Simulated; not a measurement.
# BF₂H₂N (SMILES NB(F)F): the energy over two coordinates, part 3 of 4

Gaussian basis. Earlier steps stand in the parts before.

### 26 B2–N1–H6 = 122.4°, H5–N1–B2–F3 = -80.0°

Contents of ccsdt-tzvpp/in.yaml:

```yaml
crystal:
  periodic: [false, false, false]
  atoms:
    - {symbol: N, position_ang: [-0.210679, 0.687583, -0.156839]}
    - {symbol: B, position_ang: [0.195495, -0.614635, 0.121185]}
    - {symbol: F, position_ang: [0.356107, -1.508182, -0.850145]}
    - {symbol: F, position_ang: [0.436769, -1.009542, 1.367596]}
    - {symbol: H, position_ang: [0.424955, 1.389545, -0.488703]}
    - {symbol: H, position_ang: [-1.159787, 0.991423, -0.039406]}
basis:
  gaussian: {orbitals: def2-TZVPP}
correlation: {method: ccsd_t}
```

The log of the run, shortened:

```text
Functional definition: HF
  name "HF"
  cite "Fock, Z. Phys. 61, 126 (1930) doi:10.1007/BF01340294"
  parent pbe
[...]
957 factors; integrals over basis functions are off by at most 1.1e-3 eV
[...]
mean field -7604.31312966 eV, -279.4533531264 hartree, gradient 1.5e-6 eV, S^2 0.000000; 0 other end points of the search recorded, 0 dependent functions left out
4 core orbitals not correlated: weight in the atoms' cores, before any rotation towards them, 1.000 or more for the frozen orbitals, at most 0.000 for the correlated occupied ones
reference -7604.31312966 eV, -279.4533531264 hartree; 12, 12 occupied and 136, 136 virtual orbitals, 957 factors
second order -21.81421078 eV of doubles, -0.00000000 eV of singles
cycle   1  -21.63271767 eV  change    1.8e-1 eV  update   8.7e-2
[...]
cycle   9  -22.10343405 eV  change   -2.3e-5 eV  update   2.7e-5
perturbative correction -0.68512214 eV, -0.0251777744 hartree
Total energy: -7627.10168585 eV, -280.2908171199 hartree
```

It took 44 s on 2 threads, shared host; peak memory 1.1 GiB.

### 27 B2–N1–H6 = 122.4°, H5–N1–B2–F3 = -50.0°

Contents of ccsdt-tzvpp/in.yaml:

```yaml
crystal:
  periodic: [false, false, false]
  atoms:
    - {symbol: N, position_ang: [-0.210679, 0.687583, -0.156839]}
    - {symbol: B, position_ang: [0.195495, -0.614635, 0.121185]}
    - {symbol: F, position_ang: [0.905031, -1.317042, -0.756817]}
    - {symbol: F, position_ang: [-0.112153, -1.200681, 1.274272]}
    - {symbol: H, position_ang: [0.424955, 1.389545, -0.488703]}
    - {symbol: H, position_ang: [-1.159787, 0.991423, -0.039406]}
basis:
  gaussian: {orbitals: def2-TZVPP}
correlation: {method: ccsd_t}
```

The log of the run, shortened:

```text
[... 4 set-up lines as earlier in the session ...]
[...]
957 factors; integrals over basis functions are off by at most 1.1e-3 eV
[...]
mean field -7604.68764718 eV, -279.4671163913 hartree, gradient 2.0e-6 eV, S^2 0.000000; 0 other end points of the search recorded, 0 dependent functions left out
4 core orbitals not correlated: weight in the atoms' cores, before any rotation towards them, 1.000 or more for the frozen orbitals, at most 0.000 for the correlated occupied ones
reference -7604.68764718 eV, -279.4671163913 hartree; 12, 12 occupied and 136, 136 virtual orbitals, 957 factors
second order -21.82277212 eV of doubles, -0.00000000 eV of singles
cycle   1  -21.64280466 eV  change    1.8e-1 eV  update   8.6e-2
[...]
cycle  10  -22.11354160 eV  change   -4.9e-6 eV  update   8.0e-6
perturbative correction -0.68662824 eV, -0.0252331225 hartree
Total energy: -7627.48781702 eV, -280.3050071787 hartree
```

Wall time 45 s (2 threads, shared host); peak memory 1.1 GiB.

### 28 B2–N1–H6 = 122.4°, H5–N1–B2–F3 = -20.0°

Contents of ccsdt-tzvpp/in.yaml:

```yaml
crystal:
  periodic: [false, false, false]
  atoms:
    - {symbol: N, position_ang: [-0.210679, 0.687583, -0.156839]}
    - {symbol: B, position_ang: [0.195495, -0.614635, 0.121185]}
    - {symbol: F, position_ang: [1.317677, -1.110312, -0.391374]}
    - {symbol: F, position_ang: [-0.524799, -1.407410, 0.908834]}
    - {symbol: H, position_ang: [0.424955, 1.389545, -0.488703]}
    - {symbol: H, position_ang: [-1.159787, 0.991423, -0.039406]}
basis:
  gaussian: {orbitals: def2-TZVPP}
correlation: {method: ccsd_t}
```

The log of the run, shortened:

```text
[... 4 set-up lines as earlier in the session ...]
[...]
958 factors; integrals over basis functions are off by at most 1.1e-3 eV
[...]
mean field -7605.10202316 eV, -279.4823444279 hartree, gradient 2.7e-6 eV, S^2 0.000000; 0 other end points of the search recorded, 0 dependent functions left out
4 core orbitals not correlated: weight in the atoms' cores, before any rotation towards them, 1.000 or more for the frozen orbitals, at most 0.000 for the correlated occupied ones
reference -7605.10202316 eV, -279.4823444279 hartree; 12, 12 occupied and 136, 136 virtual orbitals, 958 factors
second order -21.82002683 eV of doubles, -0.00000000 eV of singles
cycle   1  -21.64384483 eV  change    1.8e-1 eV  update   8.5e-2
[...]
cycle   9  -22.11286728 eV  change   -5.5e-6 eV  update   1.7e-5
perturbative correction -0.68596592 eV, -0.0252087825 hartree
Total energy: -7627.90085636 eV, -280.3201860943 hartree
```

Run time: 43 s. Hardware: 2 threads, shared host; peak memory 1.1 GiB.

### 29 B2–N1–H6 = 128.4°, H5–N1–B2–F3 = -170.0°

Contents of ccsdt-tzvpp/in.yaml:

```yaml
crystal:
  periodic: [false, false, false]
  atoms:
    - {symbol: N, position_ang: [-0.210679, 0.687583, -0.156839]}
    - {symbol: B, position_ang: [0.329340, -0.573304, 0.081050]}
    - {symbol: F, position_ang: [-0.450656, -1.620609, 0.330978]}
    - {symbol: F, position_ang: [1.643642, -0.773562, 0.066490]}
    - {symbol: H, position_ang: [0.424955, 1.389545, -0.488703]}
    - {symbol: H, position_ang: [-1.159787, 0.991423, -0.039406]}
basis:
  gaussian: {orbitals: def2-TZVPP}
correlation: {method: ccsd_t}
```

The log of the run, shortened:

```text
[... 4 set-up lines as earlier in the session ...]
[...]
959 factors; integrals over basis functions are off by at most 1.4e-3 eV
[...]
mean field -7605.14510083 eV, -279.4839275029 hartree, gradient 3.1e-6 eV, S^2 0.000000; 0 other end points of the search recorded, 0 dependent functions left out
4 core orbitals not correlated: weight in the atoms' cores, before any rotation towards them, 1.000 or more for the frozen orbitals, at most 0.000 for the correlated occupied ones
reference -7605.14510083 eV, -279.4839275029 hartree; 12, 12 occupied and 136, 136 virtual orbitals, 959 factors
second order -21.82210433 eV of doubles, -0.00000000 eV of singles
cycle   1  -21.64598665 eV  change    1.8e-1 eV  update   8.5e-2
[...]
cycle   9  -22.11474563 eV  change   -1.0e-6 eV  update   1.4e-5
perturbative correction -0.68603344 eV, -0.0252112639 hartree
Total energy: -7627.94587990 eV, -280.3218406789 hartree
```

Run time: 44 s. Hardware: 2 threads, shared host; peak memory 1.1 GiB.

### 30 B2–N1–H6 = 128.4°, H5–N1–B2–F3 = -140.0°

Contents of ccsdt-tzvpp/in.yaml:

```yaml
crystal:
  periodic: [false, false, false]
  atoms:
    - {symbol: N, position_ang: [-0.210679, 0.687583, -0.156839]}
    - {symbol: B, position_ang: [0.329340, -0.573304, 0.081050]}
    - {symbol: F, position_ang: [-0.334065, -1.678984, -0.243096]}
    - {symbol: F, position_ang: [1.527055, -0.715186, 0.640562]}
    - {symbol: H, position_ang: [0.424955, 1.389545, -0.488703]}
    - {symbol: H, position_ang: [-1.159787, 0.991423, -0.039406]}
basis:
  gaussian: {orbitals: def2-TZVPP}
correlation: {method: ccsd_t}
```

The log of the run, shortened:

```text
[... 4 set-up lines as earlier in the session ...]
[...]
958 factors; integrals over basis functions are off by at most 1.1e-3 eV
[...]
mean field -7604.81823312 eV, -279.4719153364 hartree, gradient 2.0e-6 eV, S^2 0.000000; 0 other end points of the search recorded, 0 dependent functions left out
4 core orbitals not correlated: weight in the atoms' cores, before any rotation towards them, 1.000 or more for the frozen orbitals, at most 0.000 for the correlated occupied ones
reference -7604.81823312 eV, -279.4719153364 hartree; 12, 12 occupied and 136, 136 virtual orbitals, 958 factors
second order -21.82632658 eV of doubles, -0.00000000 eV of singles
cycle   1  -21.64685688 eV  change    1.8e-1 eV  update   8.6e-2
[...]
cycle   9  -22.11722987 eV  change   -2.0e-5 eV  update   2.4e-5
perturbative correction -0.68702305 eV, -0.0252476313 hartree
Total energy: -7627.62248604 eV, -280.3099561738 hartree
```

It took 44 s on 2 threads, shared host; peak memory 1.1 GiB.

### 31 B2–N1–H6 = 128.4°, H5–N1–B2–F3 = -110.0°

Contents of ccsdt-tzvpp/in.yaml:

```yaml
crystal:
  periodic: [false, false, false]
  atoms:
    - {symbol: N, position_ang: [-0.210679, 0.687583, -0.156839]}
    - {symbol: B, position_ang: [0.329340, -0.573304, 0.081050]}
    - {symbol: F, position_ang: [0.031869, -1.608234, -0.698781]}
    - {symbol: F, position_ang: [1.161125, -0.785935, 1.096247]}
    - {symbol: H, position_ang: [0.424955, 1.389545, -0.488703]}
    - {symbol: H, position_ang: [-1.159787, 0.991423, -0.039406]}
basis:
  gaussian: {orbitals: def2-TZVPP}
correlation: {method: ccsd_t}
```

The log of the run, shortened:

```text
[... 4 set-up lines as earlier in the session ...]
[...]
957 factors; integrals over basis functions are off by at most 1.1e-3 eV
[...]
mean field -7604.37682969 eV, -279.4556940594 hartree, gradient 1.8e-6 eV, S^2 0.000000; 0 other end points of the search recorded, 0 dependent functions left out
4 core orbitals not correlated: weight in the atoms' cores, before any rotation towards them, 1.000 or more for the frozen orbitals, at most 0.000 for the correlated occupied ones
reference -7604.37682969 eV, -279.4556940594 hartree; 12, 12 occupied and 136, 136 virtual orbitals, 957 factors
second order -21.82014836 eV of doubles, -0.00000000 eV of singles
cycle   1  -21.63827123 eV  change    1.8e-1 eV  update   8.6e-2
[...]
cycle  10  -22.10924489 eV  change   -1.6e-6 eV  update   1.0e-5
perturbative correction -0.68601055 eV, -0.0252104227 hartree
Total energy: -7627.17208513 eV, -280.2934042457 hartree
```

It took 45 s on 2 threads, shared host; peak memory 1.1 GiB.

### 32 B2–N1–H6 = 128.4°, H5–N1–B2–F3 = -80.0°

Contents of ccsdt-tzvpp/in.yaml:

```yaml
crystal:
  periodic: [false, false, false]
  atoms:
    - {symbol: N, position_ang: [-0.210679, 0.687583, -0.156839]}
    - {symbol: B, position_ang: [0.329340, -0.573304, 0.081050]}
    - {symbol: F, position_ang: [0.549093, -1.427315, -0.913977]}
    - {symbol: F, position_ang: [0.643904, -0.966852, 1.311446]}
    - {symbol: H, position_ang: [0.424955, 1.389545, -0.488703]}
    - {symbol: H, position_ang: [-1.159787, 0.991423, -0.039406]}
basis:
  gaussian: {orbitals: def2-TZVPP}
correlation: {method: ccsd_t}
```

The log of the run, shortened:

```text
[... 4 set-up lines as earlier in the session ...]
[...]
957 factors; integrals over basis functions are off by at most 1.1e-3 eV
[...]
mean field -7604.28926477 eV, -279.4524761078 hartree, gradient 1.5e-6 eV, S^2 0.000000; 0 other end points of the search recorded, 0 dependent functions left out
4 core orbitals not correlated: weight in the atoms' cores, before any rotation towards them, 1.000 or more for the frozen orbitals, at most 0.000 for the correlated occupied ones
reference -7604.28926477 eV, -279.4524761078 hartree; 12, 12 occupied and 136, 136 virtual orbitals, 957 factors
second order -21.81693647 eV of doubles, -0.00000000 eV of singles
cycle   1  -21.63490623 eV  change    1.8e-1 eV  update   8.7e-2
[...]
cycle   9  -22.10568039 eV  change   -2.3e-5 eV  update   2.7e-5
perturbative correction -0.68544753 eV, -0.0251897321 hartree
Total energy: -7627.08039268 eV, -280.2900346104 hartree
```

It took 44 s on 2 threads, shared host; peak memory 1.1 GiB.

### 33 B2–N1–H6 = 128.4°, H5–N1–B2–F3 = -50.0°

Contents of ccsdt-tzvpp/in.yaml:

```yaml
crystal:
  periodic: [false, false, false]
  atoms:
    - {symbol: N, position_ang: [-0.210679, 0.687583, -0.156839]}
    - {symbol: B, position_ang: [0.329340, -0.573304, 0.081050]}
    - {symbol: F, position_ang: [1.079018, -1.184705, -0.831023]}
    - {symbol: F, position_ang: [0.113980, -1.209460, 1.228495]}
    - {symbol: H, position_ang: [0.424955, 1.389545, -0.488703]}
    - {symbol: H, position_ang: [-1.159787, 0.991423, -0.039406]}
basis:
  gaussian: {orbitals: def2-TZVPP}
correlation: {method: ccsd_t}
```

The log of the run, shortened:

```text
[... 4 set-up lines as earlier in the session ...]
[...]
957 factors; integrals over basis functions are off by at most 1.1e-3 eV
[...]
mean field -7604.66129088 eV, -279.4661478154 hartree, gradient 2.0e-6 eV, S^2 0.000000; 0 other end points of the search recorded, 0 dependent functions left out
4 core orbitals not correlated: weight in the atoms' cores, before any rotation towards them, 1.000 or more for the frozen orbitals, at most 0.000 for the correlated occupied ones
reference -7604.66129088 eV, -279.4661478154 hartree; 12, 12 occupied and 136, 136 virtual orbitals, 957 factors
second order -21.82585824 eV of doubles, -0.00000000 eV of singles
cycle   1  -21.64523388 eV  change    1.8e-1 eV  update   8.6e-2
[...]
cycle  10  -22.11607712 eV  change   -4.9e-6 eV  update   8.0e-6
perturbative correction -0.68698824 eV, -0.0252463521 hartree
Total energy: -7627.46435624 eV, -280.3041450110 hartree
```

Wall time 46 s (2 threads, shared host); peak memory 1.1 GiB.

### 34 B2–N1–H6 = 128.4°, H5–N1–B2–F3 = -20.0°

Contents of ccsdt-tzvpp/in.yaml:

```yaml
crystal:
  periodic: [false, false, false]
  atoms:
    - {symbol: N, position_ang: [-0.210679, 0.687583, -0.156839]}
    - {symbol: B, position_ang: [0.329340, -0.573304, 0.081050]}
    - {symbol: F, position_ang: [1.479652, -0.945411, -0.472145]}
    - {symbol: F, position_ang: [-0.286654, -1.448753, 0.869622]}
    - {symbol: H, position_ang: [0.424955, 1.389545, -0.488703]}
    - {symbol: H, position_ang: [-1.159787, 0.991423, -0.039406]}
basis:
  gaussian: {orbitals: def2-TZVPP}
correlation: {method: ccsd_t}
```

The log of the run, shortened:

```text
[... 4 set-up lines as earlier in the session ...]
[...]
959 factors; integrals over basis functions are off by at most 1.0e-3 eV
[...]
mean field -7605.07334677 eV, -279.4812905900 hartree, gradient 2.7e-6 eV, S^2 0.000000; 0 other end points of the search recorded, 0 dependent functions left out
4 core orbitals not correlated: weight in the atoms' cores, before any rotation towards them, 1.000 or more for the frozen orbitals, at most 0.000 for the correlated occupied ones
reference -7605.07334677 eV, -279.4812905900 hartree; 12, 12 occupied and 136, 136 virtual orbitals, 959 factors
second order -21.82359503 eV of doubles, -0.00000000 eV of singles
cycle   1  -21.64663732 eV  change    1.8e-1 eV  update   8.5e-2
[...]
cycle   9  -22.11581560 eV  change   -5.4e-6 eV  update   1.7e-5
perturbative correction -0.68637415 eV, -0.0252237846 hartree
Total energy: -7627.87553652 eV, -280.3192556073 hartree
```

It took 44 s on 2 threads, shared host; peak memory 1.1 GiB.

### 35 B2–N1–H6 = 134.4°, H5–N1–B2–F3 = -170.0°

Contents of ccsdt-tzvpp/in.yaml:

```yaml
crystal:
  periodic: [false, false, false]
  atoms:
    - {symbol: N, position_ang: [-0.210679, 0.687583, -0.156839]}
    - {symbol: B, position_ang: [0.457268, -0.518158, 0.038308]}
    - {symbol: F, position_ang: [-0.208511, -1.642171, 0.285366]}
    - {symbol: F, position_ang: [1.783930, -0.587146, -0.015673]}
    - {symbol: H, position_ang: [0.424955, 1.389545, -0.488703]}
    - {symbol: H, position_ang: [-1.159787, 0.991423, -0.039406]}
basis:
  gaussian: {orbitals: def2-TZVPP}
correlation: {method: ccsd_t}
```

The log of the run, shortened:

```text
[... 4 set-up lines as earlier in the session ...]
[...]
959 factors; integrals over basis functions are off by at most 1.5e-3 eV
[...]
mean field -7605.05808072 eV, -279.4807295731 hartree, gradient 3.0e-6 eV, S^2 0.000000; 0 other end points of the search recorded, 0 dependent functions left out
4 core orbitals not correlated: weight in the atoms' cores, before any rotation towards them, 1.000 or more for the frozen orbitals, at most 0.000 for the correlated occupied ones
reference -7605.05808072 eV, -279.4807295731 hartree; 12, 12 occupied and 136, 136 virtual orbitals, 959 factors
second order -21.83308369 eV of doubles, -0.00000000 eV of singles
cycle   1  -21.65454344 eV  change    1.8e-1 eV  update   8.5e-2
[...]
cycle   9  -22.12379773 eV  change   -1.0e-6 eV  update   1.4e-5
perturbative correction -0.68729619 eV, -0.0252576690 hartree
Total energy: -7627.86917464 eV, -280.3190218125 hartree
```

It took 44 s on 2 threads, shared host; peak memory 1.1 GiB.

### 36 B2–N1–H6 = 134.4°, H5–N1–B2–F3 = -140.0°

Contents of ccsdt-tzvpp/in.yaml:

```yaml
crystal:
  periodic: [false, false, false]
  atoms:
    - {symbol: N, position_ang: [-0.210679, 0.687583, -0.156839]}
    - {symbol: B, position_ang: [0.457268, -0.518158, 0.038308]}
    - {symbol: F, position_ang: [-0.103251, -1.677430, -0.292768]}
    - {symbol: F, position_ang: [1.678674, -0.551885, 0.562459]}
    - {symbol: H, position_ang: [0.424955, 1.389545, -0.488703]}
    - {symbol: H, position_ang: [-1.159787, 0.991423, -0.039406]}
basis:
  gaussian: {orbitals: def2-TZVPP}
correlation: {method: ccsd_t}
```

The log of the run, shortened:

```text
[... 4 set-up lines as earlier in the session ...]
[...]
958 factors; integrals over basis functions are off by at most 9.9e-4 eV
[...]
mean field -7604.73666941 eV, -279.4689179251 hartree, gradient 1.9e-6 eV, S^2 0.000000; 0 other end points of the search recorded, 0 dependent functions left out
4 core orbitals not correlated: weight in the atoms' cores, before any rotation towards them, 1.000 or more for the frozen orbitals, at most 0.000 for the correlated occupied ones
reference -7604.73666941 eV, -279.4689179251 hartree; 12, 12 occupied and 136, 136 virtual orbitals, 958 factors
second order -21.83607855 eV of doubles, -0.00000000 eV of singles
cycle   1  -21.65448249 eV  change    1.8e-1 eV  update   8.6e-2
[...]
cycle   9  -22.12523420 eV  change   -2.0e-5 eV  update   2.4e-5
perturbative correction -0.68815822 eV, -0.0252893482 hartree
Total energy: -7627.55006183 eV, -280.3072946331 hartree
```

It took 44 s on 2 threads, shared host; peak memory 1.1 GiB.

### 37 B2–N1–H6 = 134.4°, H5–N1–B2–F3 = -110.0°

Contents of ccsdt-tzvpp/in.yaml:

```yaml
crystal:
  periodic: [false, false, false]
  atoms:
    - {symbol: N, position_ang: [-0.210679, 0.687583, -0.156839]}
    - {symbol: B, position_ang: [0.457268, -0.518158, 0.038308]}
    - {symbol: F, position_ang: [0.240741, -1.561894, -0.756323]}
    - {symbol: F, position_ang: [1.334686, -0.667419, 1.026014]}
    - {symbol: H, position_ang: [0.424955, 1.389545, -0.488703]}
    - {symbol: H, position_ang: [-1.159787, 0.991423, -0.039406]}
basis:
  gaussian: {orbitals: def2-TZVPP}
correlation: {method: ccsd_t}
```

The log of the run, shortened:

```text
[... 4 set-up lines as earlier in the session ...]
[...]
958 factors; integrals over basis functions are off by at most 9.7e-4 eV
[...]
mean field -7604.30382178 eV, -279.4530110682 hartree, gradient 1.7e-6 eV, S^2 0.000000; 0 other end points of the search recorded, 0 dependent functions left out
4 core orbitals not correlated: weight in the atoms' cores, before any rotation towards them, 1.000 or more for the frozen orbitals, at most 0.000 for the correlated occupied ones
reference -7604.30382178 eV, -279.4530110682 hartree; 12, 12 occupied and 136, 136 virtual orbitals, 958 factors
second order -21.82846544 eV of doubles, -0.00000000 eV of singles
cycle   1  -21.64489849 eV  change    1.8e-1 eV  update   8.6e-2
[...]
cycle  10  -22.11607919 eV  change   -1.9e-6 eV  update   1.0e-5
perturbative correction -0.68700249 eV, -0.0252468760 hartree
Total energy: -7627.10690346 eV, -280.2910088635 hartree
```

It took 46 s on 2 threads, shared host; peak memory 1.1 GiB.

### 38 B2–N1–H6 = 134.4°, H5–N1–B2–F3 = -80.0°

Contents of ccsdt-tzvpp/in.yaml:

```yaml
crystal:
  periodic: [false, false, false]
  atoms:
    - {symbol: N, position_ang: [-0.210679, 0.687583, -0.156839]}
    - {symbol: B, position_ang: [0.457268, -0.518158, 0.038308]}
    - {symbol: F, position_ang: [0.731293, -1.326519, -0.981088]}
    - {symbol: F, position_ang: [0.844137, -0.902792, 1.250782]}
    - {symbol: H, position_ang: [0.424955, 1.389545, -0.488703]}
    - {symbol: H, position_ang: [-1.159787, 0.991423, -0.039406]}
basis:
  gaussian: {orbitals: def2-TZVPP}
correlation: {method: ccsd_t}
```

The log of the run, shortened:

```text
[... 4 set-up lines as earlier in the session ...]
[...]
958 factors; integrals over basis functions are off by at most 1.0e-3 eV
[...]
mean field -7604.21812514 eV, -279.4498617748 hartree, gradient 1.5e-6 eV, S^2 0.000000; 0 other end points of the search recorded, 0 dependent functions left out
4 core orbitals not correlated: weight in the atoms' cores, before any rotation towards them, 1.000 or more for the frozen orbitals, at most 0.000 for the correlated occupied ones
reference -7604.21812514 eV, -279.4498617748 hartree; 12, 12 occupied and 136, 136 virtual orbitals, 958 factors
second order -21.82500762 eV of doubles, -0.00000000 eV of singles
cycle   1  -21.64138267 eV  change    1.8e-1 eV  update   8.7e-2
[...]
cycle   9  -22.11232793 eV  change   -2.2e-5 eV  update   2.6e-5
perturbative correction -0.68641452 eV, -0.0252252684 hartree
Total energy: -7627.01686759 eV, -280.2877001062 hartree
```

Run time: 45 s. Hardware: 2 threads, shared host; peak memory 1.1 GiB.

### 39 B2–N1–H6 = 134.4°, H5–N1–B2–F3 = -50.0°

Contents of ccsdt-tzvpp/in.yaml:

```yaml
crystal:
  periodic: [false, false, false]
  atoms:
    - {symbol: N, position_ang: [-0.210679, 0.687583, -0.156839]}
    - {symbol: B, position_ang: [0.457268, -0.518158, 0.038308]}
    - {symbol: F, position_ang: [1.236962, -1.034376, -0.906839]}
    - {symbol: F, position_ang: [0.338470, -1.194934, 1.176537]}
    - {symbol: H, position_ang: [0.424955, 1.389545, -0.488703]}
    - {symbol: H, position_ang: [-1.159787, 0.991423, -0.039406]}
basis:
  gaussian: {orbitals: def2-TZVPP}
correlation: {method: ccsd_t}
```

The log of the run, shortened:

```text
[... 4 set-up lines as earlier in the session ...]
[...]
958 factors; integrals over basis functions are off by at most 1.0e-3 eV
[...]
mean field -7604.58255576 eV, -279.4632543530 hartree, gradient 2.0e-6 eV, S^2 0.000000; 0 other end points of the search recorded, 0 dependent functions left out
4 core orbitals not correlated: weight in the atoms' cores, before any rotation towards them, 1.000 or more for the frozen orbitals, at most 0.000 for the correlated occupied ones
reference -7604.58255576 eV, -279.4632543530 hartree; 12, 12 occupied and 136, 136 virtual orbitals, 958 factors
second order -21.83506934 eV of doubles, -0.00000000 eV of singles
cycle   1  -21.65246710 eV  change    1.8e-1 eV  update   8.6e-2
[...]
cycle  10  -22.12362934 eV  change   -4.9e-6 eV  update   8.0e-6
perturbative correction -0.68806868 eV, -0.0252860574 hartree
Total energy: -7627.39425378 eV, -280.3015687927 hartree
```

Run time: 47 s. Hardware: 2 threads, shared host; peak memory 1.1 GiB.

(Continued in part 4 of 4.)
